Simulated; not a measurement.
# SiC: a line through a two-coordinate scan

One line of a two-coordinate grid on SiC (F-43m, No. 216; 2 atoms in the cell): equal normal strain along x, y and z is varied, at amplitude of mode 6 (798 cm⁻¹) = 0.000 Å.

The COD entry's cell or inner coordinates are ideal or old and differ from later refinements, so a difference from it is no clean test against experiment.

Program: an electronic-structure code. Level of theory: DFT LDA, scalar-relativistic, plane waves, PAW. These are calculated values, not measurements.

11 further runs of the same task are left out: 11 set aside as unsound or not needed.

## 1. Starting point

Symmetry: F-43m, No. 216, cubic system. The conventional cell has a = 4.329 Å, b = 4.329 Å, c = 4.329 Å, α = 90.00°, β = 90.00°, γ = 90.00°. Around Si (site symmetry -43m) lie 4 C at 1.87 Å. C (site symmetry -43m) has 4 Si at 1.87 Å as nearest neighbours.

Structure file:

```
Si C
1.0
     0.00000    2.16441    2.16441
     2.16441    0.00000    2.16441
     2.16441    2.16441    0.00000
Si C
1 1
Direct
  0.00000 0.00000 0.00000
  0.75000 0.75000 0.75000
```

It is the result of an earlier relaxation at this level (volume 10.14 Å³/atom; gap on the mesh: 1.30 eV).

## 2. What is varied

The energy is mapped over a normal mode and a strain (zone-centre modes of the cell shown).

The axes are (1) amplitude of mode 6 (798 cm⁻¹), largest displacement in the unstrained cell: 11 values from −0.060 Å; (2) equal normal strain along x, y and z: 7 values from −2.50 %.

Nothing else is relaxed (the pattern is fixed in fractional coordinates). Energies count from the relaxed high-symmetry cell. Points are written as (first, second).

The modes come from a phonon run on the reference cell, made beforehand.

Displacement patterns for an amplitude of 1 (Å):

| atom | x1 | y1 | z1 |
| --- | --- | --- | --- |
| Si1 | 0.000 | -0.428 | 0.000 |
| C2 | 0.000 | 1.000 | 0.000 |

## 3. Point (0.000 Å, −2.50 %)

File input.yaml:

```yaml
crystal:
  lattice:
    - [0.0, 2.1103002736, 2.1103002736]
    - [2.1103002736, 0.0, 2.1103002736]
    - [2.1103002736, 2.1103002736, 0.0]
  atoms:
    - { symbol: Si, position: [0.0, 0.0, 0.0] }
    - { symbol: C, position: [0.75, 0.75, 0.75] }
basis:
  ecutwfc: 520.0
kpoints:
  mp_grid: { grid: [12, 12, 12] }
hamiltonian:
  xc: lda
  pseudopotentials: { kind: paw, paw: { folder: soft_1 } }
scf:
  occupations: { method: gaussian, width: 0.05 }
output:
  forces: true
  stress: true
  eigenvalues: true
```

Started as:

```console
> dft run input.yaml --threads 1 --pin off --max-ram 2048MiB --backend cpu --events-out ev --progress --plain --runs-dir out
```

The log of the run, cut to the lines that bear on the results:

```text
Warning: <dir> the record states the generating functional pbe (its physics header spells it `PBE`), which answers neither for hamiltonian.xc's functional nor for the lda family's — results may be inconsistent (PPs are generated against a specific XC)
[...]
Warning: RAYON_NUM_THREADS=1 ignored (pool sized by the plan → 1); use --threads N
[...]
Pseudopotentials: kind: paw
Pseudopotential: Si, paw, valence charge 4, recommended cutoff 420 eV (normal), <dir>
Pseudopotential: C, paw, valence charge 4, recommended cutoff 420 eV (normal), <dir>
Functional definition: SPW92
[...]
Crystal: 2 atoms, lattice volume = 18.796 Å³
Basis set: ecut = 520 eV, 531 PW (Γ)
Bands: 8, of which v1, the nominal top of the filled ones, is band 4 counted from 1 (3 counted from 0)
Symmetry: 24 space group operations
Space group: F-43m (ITA 216), of the structure as read, at distance tolerance 2.7e-5 Å
k-points: 72 of 1728 (time reversal used)
[...]
SCF iter   1: F=—  HF=-853.952446 eV  |F-HF|=—  |Δ(HF+E_count)|=         —  Δρ=1.58e-1  dr2=5.43e0  ethr=3.10e-3  ⟨swp⟩=6.1  Hψ=4892  notcnv=0
[...]
SCF iter   7: F=-852.119431 eV  HF=-852.119431 eV  |F-HF|=8.98e-12  |Δ(HF+E_count)|=   8.41e-9  Δρ=2.25e-6  dr2=3.00e-10  ethr=4.46e-10  ⟨swp⟩=2.7  Hψ=1819  notcnv=0
[...]
SCF converged after 7 iterations
Free energy (F): -852.119431 eV
[...]
E sigma→0 (E₀):  -852.119431 eV
Fermi energy:    11.111299 eV
[...]
--- Forces (eV/Å), atoms counted from 1 ---
  atom   1  Si    -0.00000000     0.00000000    -0.00000000
  atom   2  C      0.00000000    -0.00000000    -0.00000000
[...]
--- Stress (GPa, compression-positive) ---
       20.263310       0.000000      -0.000000
        0.000000      20.263310       0.000000
       -0.000000       0.000000      20.263310
  P = ⅓ Tr σ = 20.2633 GPa (202.633 kbar)
--- Band table (eV; the first three rows and the last of 72) ---
  k-point 0: bands = ["-5.6006", "10.4957", "10.4957", "10.4957", "17.8940", "18.3822", "18.3822", "18.3822"]
[...]
```

Wall time 0.92 s (1 thread of Intel Xeon 6975P-C (Granite Rapids), shared host); peak memory 0.3 GiB.

Energy on the map's scale: 88 meV.

## 4. Point (0.000 Å, −1.67 %)

Changes to input.yaml since step 3:

```diff
@@ -2,5 +2,5 @@
   lattice:
-    - [0.0, 2.1103002736, 2.1103002736]
-    - [2.1103002736, 0.0, 2.1103002736]
-    - [2.1103002736, 2.1103002736, 0.0]
+    - [0.0, 2.128264881, 2.128264881]
+    - [2.128264881, 0.0, 2.128264881]
+    - [2.128264881, 2.128264881, 0.0]
   atoms:
```

Started as:

```console
> dft run input.yaml --threads 1 --pin off --max-ram 2048MiB --backend cpu --events-out ev --progress --plain --runs-dir out
```

The log of the run, cut to the lines that bear on the results:

```text
Warning: <dir> the record states the generating functional pbe (its physics header spells it `PBE`), which answers neither for hamiltonian.xc's functional nor for the lda family's — results may be inconsistent (PPs are generated against a specific XC)
[...]
Warning: RAYON_NUM_THREADS=1 ignored (pool sized by the plan → 1); use --threads N
[...]
[... 4 set-up lines as earlier in the session ...]
[...]
Crystal: 2 atoms, lattice volume = 19.280 Å³
Basis set: ecut = 520 eV, 531 PW (Γ)
Bands: 8, of which v1, the nominal top of the filled ones, is band 4 counted from 1 (3 counted from 0)
[... 2 set-up lines as earlier in the session ...]
k-points: 72 of 1728 (time reversal used)
[...]
SCF iter   1: F=—  HF=-853.920168 eV  |F-HF|=—  |Δ(HF+E_count)|=         —  Δρ=1.52e-1  dr2=5.25e0  ethr=3.10e-3  ⟨swp⟩=6.2  Hψ=4907  notcnv=0
[...]
SCF iter   7: F=-852.169244 eV  HF=-852.169244 eV  |F-HF|=5.09e-11  |Δ(HF+E_count)|=   1.48e-8  Δρ=3.04e-6  dr2=6.05e-10  ethr=7.11e-10  ⟨swp⟩=2.9  Hψ=1918  notcnv=0
[...]
SCF converged after 7 iterations
Free energy (F): -852.169244 eV
[...]
E sigma→0 (E₀):  -852.169244 eV
Fermi energy:    10.784061 eV
[...]
--- Forces (eV/Å), atoms counted from 1 ---
  atom   1  Si    -0.00000000     0.00000000     0.00000000
  atom   2  C      0.00000000    -0.00000000    -0.00000000
[...]
--- Stress (GPa, compression-positive) ---
       12.850844       0.000000      -0.000000
        0.000000      12.850844       0.000000
       -0.000000       0.000000      12.850844
  P = ⅓ Tr σ = 12.8508 GPa (128.508 kbar)
--- Band table (eV; the first three rows and the last of 72) ---
  k-point 0: bands = ["-5.7315", "10.1564", "10.1564", "10.1564", "17.2516", "17.8534", "17.8534", "17.8534"]
[...]
```

Wall time 0.94 s (1 thread of Intel Xeon 6975P-C (Granite Rapids), shared host); peak memory 0.3 GiB.

Energy on the map's scale: 39 meV.

## 5. Grid point (0.000 Å, −0.83 %)

Changes to input.yaml since step 4:

```diff
@@ -2,5 +2,5 @@
   lattice:
-    - [0.0, 2.128264881, 2.128264881]
-    - [2.128264881, 0.0, 2.128264881]
-    - [2.128264881, 2.128264881, 0.0]
+    - [0.0, 2.1464459295, 2.1464459295]
+    - [2.1464459295, 0.0, 2.1464459295]
+    - [2.1464459295, 2.1464459295, 0.0]
   atoms:
```

Started as:

```console
> dft run input.yaml --threads 1 --pin off --max-ram 2048MiB --backend cpu --events-out ev --progress --plain --runs-dir out
```

The log of the run, cut to the lines that bear on the results:

```text
Warning: <dir> the record states the generating functional pbe (its physics header spells it `PBE`), which answers neither for hamiltonian.xc's functional nor for the lda family's — results may be inconsistent (PPs are generated against a specific XC)
[...]
Warning: RAYON_NUM_THREADS=1 ignored (pool sized by the plan → 1); use --threads N
[...]
[... 4 set-up lines as earlier in the session ...]
[...]
Crystal: 2 atoms, lattice volume = 19.778 Å³
Basis set: ecut = 520 eV, 531 PW (Γ)
Bands: 8, of which v1, the nominal top of the filled ones, is band 4 counted from 1 (3 counted from 0)
[... 2 set-up lines as earlier in the session ...]
k-points: 72 of 1728 (time reversal used)
[...]
SCF iter   1: F=—  HF=-853.869676 eV  |F-HF|=—  |Δ(HF+E_count)|=         —  Δρ=1.47e-1  dr2=5.07e0  ethr=3.10e-3  ⟨swp⟩=6.1  Hψ=4884  notcnv=0
[...]
SCF iter   7: F=-852.198460 eV  HF=-852.198460 eV  |F-HF|=1.02e-10  |Δ(HF+E_count)|=   1.77e-8  Δρ=3.60e-6  dr2=8.96e-10  ethr=8.66e-10  ⟨swp⟩=3.0  Hψ=1964  notcnv=0
[...]
SCF converged after 7 iterations
Free energy (F): -852.198460 eV
[...]
E sigma→0 (E₀):  -852.198460 eV
Fermi energy:    10.461445 eV
[...]
--- Forces (eV/Å), atoms counted from 1 ---
  atom   1  Si    -0.00000000     0.00000000    -0.00000000
  atom   2  C      0.00000000    -0.00000000     0.00000000
[...]
--- Stress (GPa, compression-positive) ---
        6.071697       0.000000      -0.000000
       -0.000000       6.071697       0.000000
        0.000000       0.000000       6.071697
  P = ⅓ Tr σ = 6.0717 GPa (60.717 kbar)
--- Band table (eV; the first three rows and the last of 72) ---
  k-point 0: bands = ["-5.8595", "9.8222", "9.8222", "9.8222", "16.6147", "17.3339", "17.3339", "17.3339"]
[...]
```

Wall time 0.99 s (1 thread of Intel Xeon 6975P-C (Granite Rapids), shared host); peak memory 0.3 GiB.

That is 9 meV from the zero.

## 6. Point (0.000 Å, 0.83 %)

Changes to input.yaml since step 5:

```diff
@@ -2,5 +2,5 @@
   lattice:
-    - [0.0, 2.1464459295, 2.1464459295]
-    - [2.1464459295, 0.0, 2.1464459295]
-    - [2.1464459295, 2.1464459295, 0.0]
+    - [0.0, 2.1823751445, 2.1823751445]
+    - [2.1823751445, 0.0, 2.1823751445]
+    - [2.1823751445, 2.1823751445, 0.0]
   atoms:
```

Started as:

```console
> dft run input.yaml --threads 1 --pin off --max-ram 2048MiB --backend cpu --events-out ev --progress --plain --runs-dir out
```

The log of the run, cut to the lines that bear on the results:

```text
Warning: <dir> the record states the generating functional pbe (its physics header spells it `PBE`), which answers neither for hamiltonian.xc's functional nor for the lda family's — results may be inconsistent (PPs are generated against a specific XC)
[...]
Warning: RAYON_NUM_THREADS=1 ignored (pool sized by the plan → 1); use --threads N
[...]
[... 4 set-up lines as earlier in the session ...]
[...]
Crystal: 2 atoms, lattice volume = 20.788 Å³
Basis set: ecut = 520 eV, 537 PW (Γ)
Bands: 8, of which v1, the nominal top of the filled ones, is band 4 counted from 1 (3 counted from 0)
[... 2 set-up lines as earlier in the session ...]
k-points: 72 of 1728 (time reversal used)
[...]
SCF iter   1: F=—  HF=-853.722294 eV  |F-HF|=—  |Δ(HF+E_count)|=         —  Δρ=1.36e-1  dr2=4.73e0  ethr=3.10e-3  ⟨swp⟩=6.2  Hψ=4906  notcnv=0
[...]
SCF iter   7: F=-852.199081 eV  HF=-852.199081 eV  |F-HF|=5.63e-10  |Δ(HF+E_count)|=   3.32e-8  Δρ=5.80e-6  dr2=2.69e-9  ethr=1.25e-9  ⟨swp⟩=4.0  Hψ=1711  notcnv=0
[...]
SCF converged after 7 iterations
Free energy (F): -852.199081 eV
[...]
E sigma→0 (E₀):  -852.199081 eV
Fermi energy:    9.847974 eV
[...]
--- Forces (eV/Å), atoms counted from 1 ---
  atom   1  Si    -0.00000000     0.00000000     0.00000000
  atom   2  C      0.00000000    -0.00000000     0.00000000
[...]
--- Stress (GPa, compression-positive) ---
       -5.410292       0.000000      -0.000000
        0.000000      -5.410292       0.000000
       -0.000000       0.000000      -5.410292
  P = ⅓ Tr σ = -5.4103 GPa (-54.103 kbar)
--- Band table (eV; the first three rows and the last of 72) ---
  k-point 0: bands = ["-6.0997", "9.1873", "9.1873", "9.1873", "15.3939", "16.3516", "16.3516", "16.3516"]
[...]
```

It took 0.98 s on 1 thread of Intel Xeon 6975P-C (Granite Rapids), shared host; peak memory 0.3 GiB.

On the map this point reads 9 meV.

## 7. Point (0.000 Å, 2.50 %)

Changes to input.yaml since step 6:

```diff
@@ -2,5 +2,5 @@
   lattice:
-    - [0.0, 2.1823751445, 2.1823751445]
-    - [2.1823751445, 0.0, 2.1823751445]
-    - [2.1823751445, 2.1823751445, 0.0]
+    - [0.0, 2.2185208004, 2.2185208004]
+    - [2.2185208004, 0.0, 2.2185208004]
+    - [2.2185208004, 2.2185208004, 0.0]
   atoms:
```

Started as:

```console
> dft run input.yaml --threads 1 --pin off --max-ram 2048MiB --backend cpu --events-out ev --progress --plain --runs-dir out
```

The log of the run, cut to the lines that bear on the results:

```text
Warning: <dir> the record states the generating functional pbe (its physics header spells it `PBE`), which answers neither for hamiltonian.xc's functional nor for the lda family's — results may be inconsistent (PPs are generated against a specific XC)
[...]
Warning: RAYON_NUM_THREADS=1 ignored (pool sized by the plan → 1); use --threads N
[...]
[... 4 set-up lines as earlier in the session ...]
[...]
Crystal: 2 atoms, lattice volume = 21.838 Å³
Basis set: ecut = 520 eV, 609 PW (Γ)
Bands: 8, of which v1, the nominal top of the filled ones, is band 4 counted from 1 (3 counted from 0)
[... 1 set-up line as earlier in the session ...]
Space group: F-43m (ITA 216), of the structure as read, at distance tolerance 2.8e-5 Å
k-points: 72 of 1728 (time reversal used)
[...]
SCF iter   1: F=—  HF=-853.518213 eV  |F-HF|=—  |Δ(HF+E_count)|=         —  Δρ=1.27e-1  dr2=4.41e0  ethr=3.10e-3  ⟨swp⟩=6.1  Hψ=4915  notcnv=0
[...]
SCF iter   7: F=-852.131801 eV  HF=-852.131801 eV  |F-HF|=1.09e-9  |Δ(HF+E_count)|=   4.35e-8  Δρ=7.41e-6  dr2=4.75e-9  ethr=1.25e-9  ⟨swp⟩=4.0  Hψ=1721  notcnv=0
[...]
SCF converged after 7 iterations
Free energy (F): -852.131801 eV
[...]
E sigma→0 (E₀):  -852.131801 eV
Fermi energy:    9.261230 eV
[...]
--- Forces (eV/Å), atoms counted from 1 ---
  atom   1  Si    -0.00000000     0.00000000     0.00000000
  atom   2  C      0.00000000    -0.00000000     0.00000000
[...]
--- Stress (GPa, compression-positive) ---
      -14.724768      -0.000000      -0.000000
       -0.000000     -14.724768       0.000000
       -0.000000       0.000000     -14.724768
  P = ⅓ Tr σ = -14.7248 GPa (-147.248 kbar)
--- Band table (eV; the first three rows and the last of 72) ---
  k-point 0: bands = ["-6.3258", "8.5811", "8.5811", "8.5811", "14.2138", "15.4191", "15.4191", "15.4191"]
[...]
```

Run time: 0.96 s. Hardware: 1 thread of Intel Xeon 6975P-C (Granite Rapids), shared host; peak memory 0.31 GiB.

That is 76 meV from the zero.

## 8. Changing settings: xc_grid 2, n_extra_bands 32, ecutwfc left out

Changes to input.yaml since step 7:

```diff
@@ -9,3 +9,3 @@
 basis:
-  ecutwfc: 520.0
+  xc_grid: 2
 kpoints:
@@ -17,5 +17,6 @@
   occupations: { method: gaussian, width: 0.05 }
+  n_extra_bands: 32
 output:
   forces: true
+  eigenvalues: true
   stress: true
-  eigenvalues: true
```

Started as:

```console
> dft run input.yaml --threads 1 --pin off --max-ram 2048MiB --backend cpu --events-out ev --progress --plain --runs-dir out
```

The log of the run, cut to the lines that bear on the results:

```text
Warning: <dir> the record states the generating functional pbe (its physics header spells it `PBE`), which answers neither for hamiltonian.xc's functional nor for the lda family's — results may be inconsistent (PPs are generated against a specific XC)
[...]
Warning: RAYON_NUM_THREADS=1 ignored (pool sized by the plan → 1); use --threads N
scf.n_extra_bands = 32 over 4 filled bands (N_el = 8.0): the run solves 36 bands
[...]
[... 4 set-up lines as earlier in the session ...]
[...]
Crystal: 2 atoms, lattice volume = 21.838 Å³
Basis set: ecut = 420 eV, 411 PW (Γ), exchange–correlation on 48×48×48 points (8 copies of the dense FFT grid, shifted against one another)
Bands: 36, of which v1, the nominal top of the filled ones, is band 4 counted from 1 (3 counted from 0)
[... 2 set-up lines as earlier in the session ...]
k-points: 72 of 1728 (time reversal used)
[...]
SCF iter   1: F=—  HF=-853.515315 eV  |F-HF|=—  |Δ(HF+E_count)|=         —  Δρ=1.27e-1  dr2=4.40e0  ethr=3.10e-3  ⟨swp⟩=5.2  Hψ=12643  notcnv=0  defer=1444
[...]
SCF iter   6: F=-852.129248 eV  HF=-852.129248 eV  |F-HF|=4.65e-10  |Δ(HF+E_count)|=   7.06e-8  Δρ=2.11e-6  dr2=7.08e-10  ethr=1.25e-9  ⟨swp⟩=15.1  Hψ=22746  notcnv=0
[...]
SCF converged after 6 iterations
Free energy (F): -852.129248 eV
[...]
E sigma→0 (E₀):  -852.129248 eV
Fermi energy:    9.261627 eV
[...]
--- Forces (eV/Å), atoms counted from 1 ---
  atom   1  Si    -0.00000000     0.00000000     0.00000000
  atom   2  C      0.00000000    -0.00000000     0.00000000
[...]
--- Stress (GPa, compression-positive) ---
      -14.711363       0.000000      -0.000000
        0.000000     -14.711363       0.000000
       -0.000000       0.000000     -14.711363
  P = ⅓ Tr σ = -14.7114 GPa (-147.114 kbar)
--- Band table (eV; the first three rows and the last of 72) ---
[...]
```

Run time: 2 s. Hardware: 1 thread of Intel Xeon 6975P-C (Granite Rapids), shared host; peak memory 0.33 GiB.

| run | ending | energy change | pressure (GPa) | gap (eV) | force (eV/Å) | cycles | time |
| --- | --- | --- | --- | --- | --- | --- | --- |
| step 7 | converged | 0 | -14.7 | 1.36 | 0.00 | 7 | 0.96 s |
| variant | converged | +1.3 meV/atom | -14.7 | 1.36 | 0.00 | 6 | 2 s |

Changing the numerical grids, band count and cutoff moves the energy by +1.3 meV/atom.

## 9. The line in numbers

```
equal normal strain along x, y and z (%)  step  energy (meV)  slope (meV per %)  pressure (GPa)  band gap on the k-mesh (eV)
                                   −2.50     3            88                −73            20.3                        1.231
                                   −1.67     4            39                −47            12.9                        1.255
                                   −0.83     5             9                −23             6.1                        1.279
                                    0.00     –             0                  0             0.0                        1.300
                                    0.83     6             9                 21            −5.4                        1.321
                                    1.67     –            35                 41           −10.4                        1.341
                                    2.50     7            76                 59           −14.7                        1.360
```

Energies count from the relaxed high-symmetry cell. Rows without a step come from runs not printed here or follow by symmetry. Slopes come from the forces (and the stress, where the cell changes), not from differences of energies.

| run | outcome |
| --- | --- |
| step 8, run with xc_grid 2, n_extra_bands 32, ecutwfc left out (against step 7) | +1.3 meV/atom |

What this shows: The lowest point of the line is at 0.00 %, 0 meV from the zero. A fit to energies and slopes at the lowest point and its two neighbours puts the minimum at 0.004 %, with a curvature of about 26 meV per %². The highest point computed, at −2.50 %, lies 88 meV above the lowest. This is one cut through a surface in two coordinates; it holds the lowest point sampled, which need not be a minimum.

These are semilocal Kohn-Sham gaps, which aren't the measured quantity. Such gaps usually fall short of the measured ones.
